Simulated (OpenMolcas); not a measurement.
# Fe²⁺ among point charges: CASSCF and CASPT2 levels and susceptibility, part 2 of 2

How does a field of 6 point charges split the states of Fe²⁺, and what χT follows?

OpenMolcas 26.06; ANO-RCC-VDZP, DKH2, active space 6 electrons in 5 orbitals (3d), orbitals: per spin and parity. Surroundings: 6 point charges of -1.6 e arranged as an octahedron (Oh), 1.94 Å from the ion. Earlier steps stand in the parts before.

### Step 7. CASPT2: IPEA 0.25, imaginary shift 0.1 (closed shells correlated: 3s 3p)

Input file a.inp:

```
>>> COPY JOB001 $Project.JobIph
&CASPT2
Multistate=5 1 2 3 4 5
NoMult
Frozen=2 3
IPEA=0.25
Imaginary=0.1
MaxIter=60
WThr=0.0 0.3 0.05
PrWF=0.5
NoMix
>>> COPY JOB002 $Project.JobIph
&CASPT2
Multistate=45 1 2 3 4 5 6 7 8 9 10 11 12 13 14 15 16 17 18 19 20 21 22
23 24 25 26 27 28 29 30 31 32 33 34 35 36 37 38 39 40 41 42 43 44 45
NoMult
Frozen=2 3
IPEA=0.25
Imaginary=0.1
MaxIter=60
WThr=0.0 0.3 0.05
PrWF=0.5
NoMix
>>> COPY JOB003 $Project.JobIph
&CASPT2
Multistate=50 1 2 3 4 5 6 7 8 9 10 11 12 13 14 15 16 17 18 19 20 21 22
23 24 25 26 27 28 29 30 31 32 33 34 35 36 37 38 39 40 41 42 43 44 45 46
47 48 49 50
NoMult
Frozen=2 3
IPEA=0.25
Imaginary=0.1
MaxIter=60
WThr=0.0 0.3 0.05
PrWF=0.5
NoMix
```

Command:

```console
$ OMP_NUM_THREADS=1 MOLCAS_MEM=1689 MOLCAS_PROJECT=a pymolcas a.inp > a.log
```

Standard output, shortened:

```text
[...]
      Active orbitals                            5   0
[...]
      E2 (Variational):          -0.3432808516
      Total energy:           -1276.1180895074
[...]
::    CASPT2 Root  1     Total energy:  -1276.11808951
::    CASPT2 Root  2     Total energy:  -1276.11809172
[...]
::    CASPT2 Root 27     Total energy:  -1275.92014140
::    CASPT2 Root 28     Total energy:  -1275.92020399
::    CASPT2 Root 29     Total energy:  -1275.90902392
::    CASPT2 Root 30     Total energy:  -1275.89840918
```

This run took 7.2 s in all on 1 thread of AMD EPYC 7R13 (Zen 3), shared host.

SS-CASPT2: lowest energy less the reference's lowest, -0.3433 hartree; reference weights 0.927 to 0.943.

States without spin-orbit coupling:

| state | degeneracy | E (cm-1) | free-ion L (%) |
| --- | --- | --- | --- |
| 5T2 | 3 | 0 | D (100) |
| 5E | 2 | 7391 | D (100) |
| 3T1 | 3 | 17892 | H (65) |
| 3T2 | 3 | 19601 | H (80) |
| 3T1 | 3 | 21815 | H (65) |
| 3T1 | 3 | 23616 | P (61) |
| 3T2 | 3 | 23930 | G (71) |
| 3E | 2 | 23967 | H (80) |
| 1A1 | 1 | 25387 | I (49) |
| 3A2 | 1 | 26306 | F (100) |
| 3T2 | 3 | 26751 | F (68) |
| 1T1 | 3 | 28213 | I (67) |
| 3T1 | 3 | 28416 | H (37) |
| 3E | 2 | 29727 | G (77) |
| 1T2 | 3 | 30940 | I (96) |
| 3A1 | 1 | 31728 | G (100) |
| 1A1 | 1 | 32554 | I (48) |
| 1E | 2 | 32704 | G (69) |
| 3T2 | 3 | 33471 | D (94) |
| 3T1 | 3 | 34712 | G (50) |
| 1T1 | 3 | 34720 | G (66) |
| 1T2 | 3 | 35133 | I (75) |
| 1A2 | 1 | 35612 | I (98) |
| 3E | 2 | 37212 | D (95) |

With spin-orbit coupling:

```json
{"E (cm-1)": "0", "Degeneracy": "3", "Label": "T2", "2S+1": "5"}
{"E (cm-1)": "190", "Degeneracy": "2", "Label": "E", "2S+1": "5"}
{"E (cm-1)": "210", "Degeneracy": "3", "Label": "T1", "2S+1": "5"}
{"E (cm-1)": "470", "Degeneracy": "1", "Label": "A1", "2S+1": "5"}
{"E (cm-1)": "500", "Degeneracy": "3", "Label": "T1", "2S+1": "5"}
{"E (cm-1)": "520", "Degeneracy": "3", "Label": "T2", "2S+1": "5"}
{"E (cm-1)": "7710", "Degeneracy": "1", "Label": "A2", "2S+1": "5"}
{"E (cm-1)": "7720", "Degeneracy": "3", "Label": "T2", "2S+1": "5"}
{"E (cm-1)": "7720", "Degeneracy": "2", "Label": "E", "2S+1": "5"}
{"E (cm-1)": "7730", "Degeneracy": "3", "Label": "T1", "2S+1": "5"}
{"E (cm-1)": "7730", "Degeneracy": "1", "Label": "A1", "2S+1": "5"}
{"E (cm-1)": "18010", "Degeneracy": "2", "Label": "E", "2S+1": "3"}
{"E (cm-1)": "18040", "Degeneracy": "3", "Label": "T2", "2S+1": "3"}
{"E (cm-1)": "18360", "Degeneracy": "1", "Label": "A1", "2S+1": "3"}
{"E (cm-1)": "18370", "Degeneracy": "3", "Label": "T1", "2S+1": "3"}
{"E (cm-1)": "19820", "Degeneracy": "1", "Label": "A2", "2S+1": "3"}
{"E (cm-1)": "19880", "Degeneracy": "3", "Label": "T2", "2S+1": "3"}
{"E (cm-1)": "19920", "Degeneracy": "3", "Label": "T1", "2S+1": "3"}
{"E (cm-1)": "19980", "Degeneracy": "2", "Label": "E", "2S+1": "3"}
{"E (cm-1)": "22030", "Degeneracy": "2", "Label": "E", "2S+1": "3"}
{"E (cm-1)": "22070", "Degeneracy": "3", "Label": "T1", "2S+1": "3"}
{"E (cm-1)": "22080", "Degeneracy": "3", "Label": "T2", "2S+1": "3"}
{"E (cm-1)": "22170", "Degeneracy": "1", "Label": "A1", "2S+1": "3"}
{"E (cm-1)": "23630", "Degeneracy": "2", "Label": "E", "2S+1": "3"}
```

Powder χT (cm³ K/mol): 3.18 at 2 K, 3.22 at 5 K, 3.28 at 10 K, 3.40 at 20 K, 3.75 at 50 K, 4.12 at 100 K, 4.23 at 150 K, 4.23 at 200 K, 4.18 at 250 K, 4.13 at 300 K.

### Step 8. The methods side by side

A. CASSCF
B. SS-CASPT2, IPEA 0.25, imaginary shift 0.1 (closed shells correlated: 3s 3p)

| method | ground state | first state of that spin (cm-1) | first gap with spin-orbit (cm-1) | χT at 300 K |
| --- | --- | --- | --- | --- |
| A | 5T2 | 5E 6068 | 189.3 | 4.16 |
| B | 5T2 | 5E 7391 | 192.0 | 4.13 |

### Step 9. What came out

The summary covers parts 1 to 2.

```
                                            quantity                                                                        value
                                              method  SS-CASPT2, IPEA 0.25, imaginary shift 0.1 (closed shells correlated: 3s 3p)
                              spin-free ground state                                              5T2, 3-fold in its orbital part
first state of the same spin within the active space                                                              5E at 7390 cm⁻¹
                                        lowest level                                                                    3-fold T2
                                          next level                                                                   192.0 cm⁻¹
                                         χT at 300 K                                                               4.13 cm³ K/mol
                           effective moment at 300 K                                                                      5.75 μB
```

Cost by method:

| method | time of its own steps | time with the reference |
| --- | --- | --- |
| A. CASSCF | 28 s | 28 s |
| B. SS-CASPT2, IPEA 0.25, imaginary shift 0.1, +3s 3p | 7.2 s | 35 s |

Times are of one thread on a shared host.

**Reading.** The spin-free ground state (5T2) comes to 100 % from free-ion D terms and keeps the highest spin of the shell. χT at 300 K is 4.13, against 3.01 cm³ K/mol for the spin alone, so orbital moment adds to it. An active space of the d shell alone favours high spin; real ions in strong fields can be low spin. CASPT2 does not keep the components of a term degenerate, and the means are used. The field of point charges can differ much from that of real complexes. With metal d orbitals alone active, the gaps between spin states are rough; where two lie within a few thousand cm-1, their order is open. Point charges carry no covalency, so the field is a model and not that of real ligands.
